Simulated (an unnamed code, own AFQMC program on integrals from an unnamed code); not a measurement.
**AlGeH2 (doublet): AFQMC on the coupled-cluster ladder at scale of all distances = 0.869, cc-pVDZ**

How near does AFQMC come to the top of the ladder for AlGeH2 (doublet)?

The runs use the unnamed code, Gaussian basis, and an in-house AFQMC program on its integrals; all values are calculated; cc-pVDZ, frozen cores.

Plan: PBE (unrestricted); r2SCAN (unrestricted); PBE0 (unrestricted); B3LYP (unrestricted); wB97M-V (unrestricted); B2PLYP (unrestricted); CCSD(T) on UHF; CCSDT(Q) on UHF; Phaseless AFQMC, single-determinant trial on UHF; Free-projection AFQMC, CISD trial on UHF; CCSD(T) on ROHF; CCSDT(Q) on ROHF; Phaseless AFQMC, single-determinant trial on ROHF; Free-projection AFQMC, CISD trial on ROHF.

8 further runs of the same task are left out: 1 for a known fault of the program, 7 that didn't finish. Runs told in other sessions of the task aren't counted.

### 1 The system

The geometry derives from a PBE0/def2-TZVP stationary point (not a proven minimum). All distances are scaled together. No spin-orbit coupling is included. The filled d shell of Ge may be among the frozen orbitals whatever the setting's name suggests.

4 atoms, charge 0, spin multiplicity 2.

Atoms are counted from 1 here; the program's logs count them from 0.

Bond lengths: Ge1–Al2 2.185 Å, Al2–H3 1.388 Å, Al2–H4 1.388 Å. Angles: Ge1–Al2–H3 120.6°, Ge1–Al2–H4 120.6°, H3–Al2–H4 118.8°.

As a file:

```
Ge    0.0000    0.0000    0.6374
Al    0.0000    0.0000   -1.5475
H     0.0000   -1.1946   -2.2541
H     0.0000    1.1946   -2.2541
```

### 2 PBE (unrestricted)

in.yaml

```yaml
crystal:
  periodic: [false, false, false]
  atoms:
    - {symbol: Ge, position_ang: [0.000000, 0.000000, 0.637356]}
    - {symbol: Al, position_ang: [0.000000, 0.000000, -1.547488]}
    - {symbol: H, position_ang: [0.000000, -1.194551, -2.254053]}
    - {symbol: H, position_ang: [0.000000, 1.194551, -2.254053]}
basis:
  gaussian: {orbitals: cc-pVDZ}
magnetization: {spin_polarized: true, initial_magnetization: 1}
hamiltonian: {xc: {name: PBE}}
output: {orbitals: {seedname: orbitals}}
```

Run with:

```
> dft run in.yaml --threads 1 --pin off --events-out ev --progress --plain --max-ram 1382MiB
```

Log:

```text
Functional definition: PBE
  name "PBE"
  cite "Perdew, Burke & Ernzerhof, Phys. Rev. Lett. 77, 3865 (1996) doi:10.1103/PhysRevLett.77.3865"
  parent pbe
  parameter kappa = 0.804
  parameter beta = 0.06672455060314922
  exchange = pbe_x(kappa = kappa, mu = beta*pi^2/3)
  correlation = pbe_c(beta = beta)
595 factors; integrals over basis functions are off by at most 7.3e-4 eV
mean field evaluation 1: about -63129.3328 eV, gradient 1.2e1 eV
mean field evaluation 2: about -63123.5925 eV, gradient 2.5e1 eV
mean field evaluation 4: about -63130.7991 eV, gradient 1.3e0 eV
mean field evaluation 8: about -63130.8083 eV, gradient 1.6e-2 eV
mean field evaluation 16: about -63130.8085 eV, gradient 2.4e-1 eV
mean field evaluation 32: about -63130.8105 eV, gradient 1.0e-5 eV
mean field evaluation 64: about -63130.0288 eV, gradient 9.8e-4 eV
mean field evaluation 96: about -63130.3904 eV, gradient 3.8e0 eV
mean field evaluation 128: about -63129.7797 eV, gradient 3.7e0 eV
mean field evaluation 160: about -63130.1880 eV, gradient 7.4e-1 eV
mean field -63130.81051771 eV, -2320.0144949257 hartree, gradient 9.5e-6 eV, S^2 0.851463; 24 other end points of the search recorded, 0 dependent functions left out
reference -63130.81055367 eV, -2320.0144962472 hartree; 24, 23 occupied and 31, 32 virtual orbitals, 595 factors
Total energy: -63130.81055367 eV, -2320.0144962472 hartree
```

Run time: 12 s. Hardware: 1 thread of Intel Xeon 6975P-C (Granite Rapids), shared host.

From the report: ⟨S²⟩ of the determinant 0.851 (pure doublet: 0.75).

### 3 r2SCAN (unrestricted)

Edit in.yaml of step 2 so:

```diff
@@ -10,3 +10,2 @@
 magnetization: {spin_polarized: true, initial_magnetization: 1}
-hamiltonian: {xc: {name: PBE}}
-output: {orbitals: {seedname: orbitals}}
+hamiltonian: {xc: {name: r2SCAN}}
```

Same command.

Log, cut to the lines that bear on the results:

```text
Functional definition: r2SCAN
  name "r2SCAN"
  cite "Furness, Kaplan, Ning, Perdew & Sun, J. Phys. Chem. Lett. 11, 8208 (2020) doi:10.1021/acs.jpclett.0c02405"
  cite "Furness, Kaplan, Ning, Perdew & Sun, J. Phys. Chem. Lett. 11, 9248 (2020) doi:10.1021/acs.jpclett.0c03077"
  parent r2scan
[...]
595 factors; integrals over basis functions are off by at most 7.3e-4 eV
[...]
mean field -63142.20266996 eV, -2320.4331487989 hartree, gradient 1.2e-5 eV, S^2 1.202894; 21 other end points of the search recorded, 0 dependent functions left out
reference -63142.20268374 eV, -2320.4331493054 hartree; 24, 23 occupied and 31, 32 virtual orbitals, 595 factors
Total energy: -63142.20268374 eV, -2320.4331493054 hartree
```

Run time: 22 s. Hardware: 1 thread of Intel Xeon 6975P-C (Granite Rapids), shared host.

From the report: ⟨S²⟩ of the determinant 1.203 (pure doublet: 0.75).

### 4 PBE0 (unrestricted)

Edit in.yaml of step 3 so:

```diff
@@ -10,2 +10,3 @@
 magnetization: {spin_polarized: true, initial_magnetization: 1}
-hamiltonian: {xc: {name: r2SCAN}}
+hamiltonian: {xc: {name: PBE0}}
+output: {orbitals: {seedname: orbitals}}
```

Launched as before.

Log, cut to the lines that bear on the results:

```text
Functional definition: PBE0
  name "PBE0"
  cite "Adamo & Barone, J. Chem. Phys. 110, 6158 (1999) doi:10.1063/1.478522"
  cite "Perdew, Burke & Ernzerhof, Phys. Rev. Lett. 77, 3865 (1996) doi:10.1103/PhysRevLett.77.3865"
  parent pbe
[...]
595 factors; integrals over basis functions are off by at most 7.3e-4 eV
[...]
mean field -63133.03502904 eV, -2320.0962442090 hartree, gradient 2.2e-5 eV, S^2 0.979205; 7 other end points of the search recorded, 0 dependent functions left out
reference -63133.03505609 eV, -2320.0962452032 hartree; 24, 23 occupied and 31, 32 virtual orbitals, 595 factors
Total energy: -63133.03505609 eV, -2320.0962452032 hartree
```

Wall time 4.1 s (1 thread of Intel Xeon 6975P-C (Granite Rapids), shared host).

From the report: ⟨S²⟩ of the determinant 0.979 (pure doublet: 0.75).

### 5 B3LYP (unrestricted)

Edit in.yaml of step 4 so:

```diff
@@ -10,3 +10,2 @@
 magnetization: {spin_polarized: true, initial_magnetization: 1}
-hamiltonian: {xc: {name: PBE0}}
-output: {orbitals: {seedname: orbitals}}
+hamiltonian: {xc: {name: B3LYP}}
```

Same command.

Log, cut to the lines that bear on the results:

```text
Functional definition: B3LYP
  name "B3LYP"
  cite "Stephens, Devlin, Chabalowski & Frisch, J. Phys. Chem. 98, 11623 (1994) doi:10.1021/j100096a001"
  cite "Becke, Phys. Rev. A 38, 3098 (1988) doi:10.1103/PhysRevA.38.3098"
  cite "Lee, Yang & Parr, Phys. Rev. B 37, 785 (1988) doi:10.1103/PhysRevB.37.785"
  cite "Vosko, Wilk & Nusair, Can. J. Phys. 58, 1200 (1980) doi:10.1139/p80-159"
[...]
595 factors; integrals over basis functions are off by at most 7.3e-4 eV
[...]
mean field -63145.32336695 eV, -2320.5478322979 hartree, gradient 7.6e-6 eV, S^2 0.812307; 6 other end points of the search recorded, 0 dependent functions left out
reference -63145.32358309 eV, -2320.5478402409 hartree; 24, 23 occupied and 31, 32 virtual orbitals, 595 factors
Total energy: -63145.32358309 eV, -2320.5478402409 hartree
```

Wall time 6 s (1 thread of Intel Xeon 6975P-C (Granite Rapids), shared host).

From the report: ⟨S²⟩ of the determinant 0.812 (pure doublet: 0.75).

### 6 wB97M-V (unrestricted)

Edit in.yaml of step 5 so:

```diff
@@ -10,2 +10,3 @@
 magnetization: {spin_polarized: true, initial_magnetization: 1}
-hamiltonian: {xc: {name: B3LYP}}
+hamiltonian: {xc: {name: wB97M-V}}
+output: {orbitals: {seedname: orbitals}}
```

Launched as before.

Log, cut to the lines that bear on the results:

```text
Functional definition: wB97M-V
  name "wB97M-V"
  cite "Mardirossian & Head-Gordon, J. Chem. Phys. 144, 214110 (2016) doi:10.1063/1.4952647"
  cite "Becke, J. Chem. Phys. 107, 8554 (1997) doi:10.1063/1.475007"
  cite "Vydrov & Van Voorhis, J. Chem. Phys. 133, 244103 (2010) doi:10.1063/1.3521275"
  # Of w^i u^j: cxij and so on, Table III.
[...]
  gx(w, u) = 1 - cx + cx01*u + cx10*w
  gss(w, u) = css00 + css04*u^4 + css10*w + css20*w^2 + css43*w^4*u^3
  gos(w, u) = cos00 + cos10*w + (cos20 + cos21*u)*w^2 + (cos60 + cos61*u)*w^6
[...]
      + integral(e_c_pw_mod_opposite_spin*gos(b97_w_opposite, b97_u_opposite)) + vv10(b, c)
595 factors; integrals over basis functions are off by at most 7.3e-4 eV
185 factors; integrals over basis functions are off by at most 6.0e-6 eV
[...]
mean field -63139.71380557 eV, -2320.3416847195 hartree, gradient 7.1e-6 eV, S^2 0.751716; 3 other end points of the search recorded, 0 dependent functions left out
reference -63139.71384627 eV, -2320.3416862153 hartree; 24, 23 occupied and 31, 32 virtual orbitals, 595 factors
Total energy: -63139.71384627 eV, -2320.3416862153 hartree
```

It took 9.5 s on 1 thread of Intel Xeon 6975P-C (Granite Rapids), shared host; peak memory 0.28 GiB.

From the report: ⟨S²⟩ of the determinant 0.752 (pure doublet: 0.75).

### 7 B2PLYP (unrestricted)

Edit in.yaml of step 6 so:

```diff
@@ -10,3 +10,3 @@
 magnetization: {spin_polarized: true, initial_magnetization: 1}
-hamiltonian: {xc: {name: wB97M-V}}
-output: {orbitals: {seedname: orbitals}}
+hamiltonian: {xc: {name: B2PLYP}}
+correlation: {electrons: outside_noble_gas}
```

Same command.

Log, cut to the lines that bear on the results:

```text
Functional definition: B2PLYP
  name "B2PLYP"
  cite "Grimme, J. Chem. Phys. 124, 034108 (2006) doi:10.1063/1.2148954"
  cite "Becke, Phys. Rev. A 38, 3098 (1988) doi:10.1103/PhysRevA.38.3098"
  cite "Lee, Yang & Parr, Phys. Rev. B 37, 785 (1988) doi:10.1103/PhysRevB.37.785"
[...]
595 factors; integrals over basis functions are off by at most 7.3e-4 eV
[...]
mean field -63127.52311720 eV, -2319.8936851850 hartree, gradient 1.5e-6 eV, S^2 1.062139; 9 other end points of the search recorded, 0 dependent functions left out
19 core orbitals not correlated: weight in the atoms' cores, before any rotation towards them, 1.000 or more for the frozen orbitals, at most 0.000 for the correlated occupied ones
reference -63127.52325367 eV, -2319.8936902003 hartree; 5, 4 occupied and 31, 32 virtual orbitals, 595 factors
second order -3.97509831 eV of doubles, -0.00000000 eV of singles
Total energy: -63128.59653021 eV, -2319.9331323858 hartree
```

It took 6.5 s on 1 thread of Intel Xeon 6975P-C (Granite Rapids), shared host.

From the report: ⟨S²⟩ of the determinant 1.062 (pure doublet: 0.75).

### 8 CCSD(T) on UHF

Edit in.yaml of step 7 so:

```diff
@@ -10,3 +10,2 @@
 magnetization: {spin_polarized: true, initial_magnetization: 1}
-hamiltonian: {xc: {name: B2PLYP}}
-correlation: {electrons: outside_noble_gas}
+correlation: {method: ccsd_t, electrons: outside_noble_gas, hamiltonian_folder: ham}
```

Launched as before.

Log, cut to the lines that bear on the results:

```text
Functional definition: HF
  name "HF"
  cite "Fock, Z. Phys. 61, 126 (1930) doi:10.1007/BF01340294"
  parent pbe
[...]
595 factors; integrals over basis functions are off by at most 7.3e-4 eV
[...]
mean field -63084.57267794 eV, -2318.3152856552 hartree, gradient 2.2e-6 eV, S^2 1.350293; 28 other end points of the search recorded, 0 dependent functions left out
determinant -63084.57267794 eV, -2318.3152856552 hartree, with singles and doubles -63088.56778635 eV, -2318.4621031813 hartree
determinant -63083.96378756 eV, -2318.2929093465 hartree, with singles and doubles -63087.95221574 eV, -2318.4394813786 hartree
determinant -63083.90674608 eV, -2318.2908131105 hartree, with singles and doubles -63087.92213101 eV, -2318.4383757853 hartree
determinant -63083.87301313 eV, -2318.2895734477 hartree, with singles and doubles -63087.89251618 eV, -2318.4372874601 hartree
[...]
determinant -63082.07618082 eV, -2318.2235410782 hartree, with singles and doubles -63086.16705921 eV, -2318.3738780861 hartree
determinant -63081.65564864 eV, -2318.2080868055 hartree, with singles and doubles -63086.21260582 eV, -2318.3755518931 hartree
determinant -63084.39134896 eV, -2318.3086219379 hartree, with singles and doubles -63088.62269787 eV, -2318.4641211424 hartree
19 core orbitals not correlated: weight in the atoms' cores, before any rotation towards them, 1.000 or more for the frozen orbitals, at most 0.000 for the correlated occupied ones
reference -63084.57267794 eV, -2318.3152856552 hartree; 5, 4 occupied and 31, 32 virtual orbitals, 595 factors
second order -2.98562461 eV of doubles, -0.00000000 eV of singles
cycle   1  -3.99715286 eV  change   -2.0e-3 eV  update   7.9e-3
[...]
cycle  17  -4.03036991 eV  change   -2.0e-6 eV  update   4.7e-6
perturbative correction -0.09870814 eV, -0.0036274573 hartree
Total energy: -63088.70175599 eV, -2318.4670264747 hartree
```

It took 20 s on 1 thread of Intel Xeon 6975P-C (Granite Rapids), shared host.

From the report: ⟨S²⟩ of the determinant 1.350 (pure doublet: 0.75); correlation -4.1291 eV; T1 0.083; largest double amplitude 0.08. The determinant of CCSD(T) (⟨S²⟩ 1.35) is far from a pure spin state, so its energy mixes those of several spin states; high orders of coupled cluster remove much of that, low ones don't.

This run also writes the integrals to the folder ham.

### 9 CCSDT(Q) on UHF

Edit in.yaml of step 8 so:

```diff
@@ -10,2 +10,2 @@
 magnetization: {spin_polarized: true, initial_magnetization: 1}
-correlation: {method: ccsd_t, electrons: outside_noble_gas, hamiltonian_folder: ham}
+correlation: {method: ccsdt_q, electrons: outside_noble_gas}
```

Same command.

Log, cut to the lines that bear on the results:

```text
Functional definition: HF
  name "HF"
  cite "Fock, Z. Phys. 61, 126 (1930) doi:10.1007/BF01340294"
  parent pbe
[...]
1054 factors; integrals over basis functions are off by at most 1.9e-7 eV
[...]
mean field -63084.57275732 eV, -2318.3152885722 hartree, gradient 2.8e-6 eV, S^2 1.350294; 28 other end points of the search recorded, 0 dependent functions left out
determinant -63084.57275732 eV, -2318.3152885722 hartree, with singles and doubles -63088.56787240 eV, -2318.4621063434 hartree
determinant -63083.96386725 eV, -2318.2929122748 hartree, with singles and doubles -63087.95230035 eV, -2318.4394844878 hartree
determinant -63083.90682910 eV, -2318.2908161616 hartree, with singles and doubles -63087.92221606 eV, -2318.4383789105 hartree
determinant -63083.87309317 eV, -2318.2895763891 hartree, with singles and doubles -63087.89260076 eV, -2318.4372905684 hartree
[...]
determinant -63082.07625815 eV, -2318.2235439199 hartree, with singles and doubles -63086.16708309 eV, -2318.3738789638 hartree
determinant -63081.65572809 eV, -2318.2080897252 hartree, with singles and doubles -63086.21269750 eV, -2318.3755552625 hartree
determinant -63084.39142712 eV, -2318.3086248105 hartree, with singles and doubles -63088.62278410 eV, -2318.4641243112 hartree
19 core orbitals not correlated: weight in the atoms' cores, before any rotation towards them, 1.000 or more for the frozen orbitals, at most 0.000 for the correlated occupied ones
reference -63084.57275732 eV, -2318.3152885722 hartree; 5, 4 occupied and 31, 32 virtual orbitals, 1054 factors
second order -2.98565558 eV of doubles, -0.00000000 eV of singles
cycle   1  -3.64616921 eV  change   -6.6e-1 eV  update   7.8e-2
[...]
cycle  37  -4.16916767 eV  change    3.0e-7 eV  update   4.7e-7
perturbative correction -0.00609102 eV, -0.0002238408 hartree
Total energy: -63088.74801600 eV, -2318.4687264988 hartree
```

Wall time 40 s (1 thread of Intel Xeon 6975P-C (Granite Rapids), shared host); peak memory 0.28 GiB.

From the report: ⟨S²⟩ of the determinant 1.350 (pure doublet: 0.75); correlation -4.1753 eV; T1 0.103; largest double amplitude 0.13. The determinant of CCSDT(Q) (⟨S²⟩ 1.35) is far from a pure spin state, so its energy mixes those of several spin states; high orders of coupled cluster remove much of that, low ones don't.

### 10 Phaseless AFQMC, single-determinant trial on UHF

It reads the integrals that the CCSD(T) run on this determinant wrote.

Run with:

```
> afqmc ham --method phaseless --trial hf --walkers 120 --populations 1 --least-time 40 --time-step 0.005 --steps-per-block 20 --equilibration-blocks 112 --max-blocks 600 --target-error 0.00108 --factor-cut 1e-05 --start spin_pure --seed 5602 --taylor-order 6
```

Log:

```text
orbitals 36  electrons 5 4  factors 282 of 595
reference energy -2318.31528566 Eh
CCSD correlation -0.14811324 Eh in 20 cycles, weight of the determinant in the CISD state 0.7840
energy of the start -2318.317642 Eh
 block  time / (1/Eh)  mean weight  energy / Eh
     1     0.100  1.0000  -2318.340419
     2     0.200  1.0003  -2318.359161
     3     0.300  1.0008  -2318.372783
     4     0.400  0.9994  -2318.384823
     5     0.500  1.0001  -2318.397163
     6     0.600  0.9987  -2318.410245
     7     0.700  1.0006  -2318.423936
     8     0.800  1.0018  -2318.428892
     9     0.900  1.0000  -2318.430330
    10     1.000  1.0012  -2318.435117
    13     1.300  0.9996  -2318.448608
    25     2.500  0.9992  -2318.463482
    37     3.700  0.9997  -2318.464808
    49     4.900  1.0001  -2318.471998
    61     6.100  0.9988  -2318.472702
    73     7.300  0.9990  -2318.477773
    85     8.500  1.0015  -2318.471972
    97     9.700  1.0004  -2318.454934
   109    10.900  1.0003  -2318.461949
   121    12.100  0.9997  -2318.466610
   133    13.300  0.9999  -2318.460953
   145    14.500  0.9996  -2318.455185
   157    15.700  1.0015  -2318.458725
   169    16.900  0.9990  -2318.463065
   181    18.100  1.0000  -2318.470362
   193    19.300  0.9998  -2318.458092
   205    20.500  0.9998  -2318.466338
   217    21.700  1.0002  -2318.469383
   229    22.900  1.0012  -2318.468464
   241    24.100  0.9993  -2318.460297
   253    25.300  1.0009  -2318.462692
   265    26.500  0.9986  -2318.456307
   277    27.700  1.0006  -2318.458660
   289    28.900  0.9988  -2318.476728
   301    30.100  0.9986  -2318.459912
   313    31.300  0.9998  -2318.461639
   325    32.500  1.0012  -2318.461458
   337    33.700  0.9977  -2318.451483
   349    34.900  1.0001  -2318.467344
   361    36.100  1.0015  -2318.472314
   373    37.300  1.0002  -2318.464852
   385    38.500  0.9989  -2318.454785
   397    39.700  1.0002  -2318.478774
   409    40.900  1.0001  -2318.471010
   421    42.100  0.9999  -2318.468319
   433    43.300  0.9986  -2318.463781
   445    44.500  1.0002  -2318.477326
   457    45.700  0.9999  -2318.455578
   469    46.900  1.0007  -2318.465122
   481    48.100  1.0002  -2318.463210
   493    49.300  1.0017  -2318.491206
   505    50.500  1.0005  -2318.466725
blocks merged  error / Eh  count
     1  0.000458  400
     2  0.000613  200
     4  0.000810  100
     8  0.001017  50
    16  0.001007  25
    32  0.001078  12
energy -2318.465134 +/- 0.001017 Eh
```

Energy -63088.6503 ± 0.0277 eV. Caveats: constraint bias not in the error.

### 11 Free-projection AFQMC, CISD trial on UHF

It reads the integrals that the CCSD(T) run on this determinant wrote.

Run with:

```
> afqmc ham --method free --trial cisd --walkers 60 --time-step 0.03 --max-blocks 80 --target-error 0.00036 --factor-cut 1e-05 --seed 1563 --times 0,0.3,0.6,1.2,1.8,2.4,3.6,4.8,6 --taylor-order 8
```

Log:

```text
orbitals 36  electrons 5 4  factors 282 of 595
reference energy -2318.31528566 Eh
CCSD correlation -0.14811324 Eh in 20 cycles, weight of the determinant in the CISD state 0.7840
repeat  energy at the last time / Eh  error
    10  -2318.468912  0.001923
    20  -2318.469087  0.001130
    30  -2318.469260  0.000891
    40  -2318.469542  0.000836
    50  -2318.469222  0.000724
    60  -2318.468623  0.000645
    70  -2318.468663  0.000632
    80  -2318.468709  0.000597
time / (1/Eh)  energy / Eh  error  mean overlap
  0.00  -2318.463322  0.000121  1.2759
  0.30  -2318.465159  0.000164  1.2781
  0.60  -2318.466410  0.000182  1.2697
  1.20  -2318.467454  0.000227  1.2719
  1.80  -2318.467922  0.000243  1.2824
  2.40  -2318.467930  0.000281  1.2891
  3.60  -2318.467723  0.000400  1.3110
  4.80  -2318.468218  0.000491  1.2967
  6.00  -2318.468709  0.000597  1.2950
energy -2318.468709 +/- 0.000597 Eh
```

Hardware: 1 thread of Intel Xeon 6975P-C (Granite Rapids), shared host.

Energy -63088.7475 ± 0.0162 eV. Caveats: remainder of the start not in the error; start is not spin pure; error above the target.

### 12 CCSD(T) on ROHF

Edit in.yaml of step 9 so:

```diff
@@ -9,3 +9,3 @@
   gaussian: {orbitals: cc-pVDZ}
-magnetization: {spin_polarized: true, initial_magnetization: 1}
-correlation: {method: ccsdt_q, electrons: outside_noble_gas}
+magnetization: {spin_polarized: false, initial_magnetization: 1}
+correlation: {method: ccsd_t, electrons: outside_noble_gas, hamiltonian_folder: ham}
```

Run with:

```
> dft run in.yaml --threads 1 --pin off --events-out ev --progress --plain --max-ram 1382MiB
```

Log, cut to the lines that bear on the results:

```text
Functional definition: HF
  name "HF"
  cite "Fock, Z. Phys. 61, 126 (1930) doi:10.1007/BF01340294"
  parent pbe
[...]
595 factors; integrals over basis functions are off by at most 7.3e-4 eV
[...]
mean field -63084.32216648 eV, -2318.3060795286 hartree, gradient 1.9e-6 eV, S^2 0.750000; 14 other end points of the search recorded, 0 dependent functions left out
[...]
determinant -63084.32216648 eV, -2318.3060795286 hartree, with singles and doubles -63088.61876815 eV, -2318.4639767277 hartree
determinant -63083.67524085 eV, -2318.2823054505 hartree, with singles and doubles -63087.94766301 eV, -2318.4393140688 hartree
determinant -63083.37224598 eV, -2318.2711705942 hartree, with singles and doubles -63087.78416747 eV, -2318.4333057186 hartree
determinant -63081.96100396 eV, -2318.2193084065 hartree, with singles and doubles -63086.16086838 eV, -2318.3736505775 hartree
determinant -63081.49270963 eV, -2318.2020989076 hartree, with singles and doubles -63086.17392619 eV, -2318.3741304429 hartree
unrestricted determinant -63084.57267794 eV, -2318.3152856552 hartree, S^2 1.3503
19 core orbitals not correlated: weight in the atoms' cores, before any rotation towards them, 1.000 or more for the frozen orbitals, at most 0.000 for the correlated occupied ones
reference -63084.32216648 eV, -2318.3060795286 hartree; 5, 4 occupied and 31, 32 virtual orbitals, 595 factors
second order -3.27512794 eV of doubles, -0.04187291 eV of singles
cycle   1  -4.29669296 eV  change   -9.1e-5 eV  update   8.8e-4
[...]
cycle   7  -4.29695948 eV  change   -1.3e-6 eV  update   3.3e-6
perturbative correction -0.09826995 eV, -0.0036113539 hartree
Total energy: -63088.71739591 eV, -2318.4676012310 hartree
```

Run time: 13 s. Hardware: 1 thread of Intel Xeon 6975P-C (Granite Rapids), shared host.

From the report: correlation -4.3952 eV; T1 0.019; largest double amplitude 0.09.

This run also writes the integrals to the folder ham.

(Part 1 of 2 ends here.)
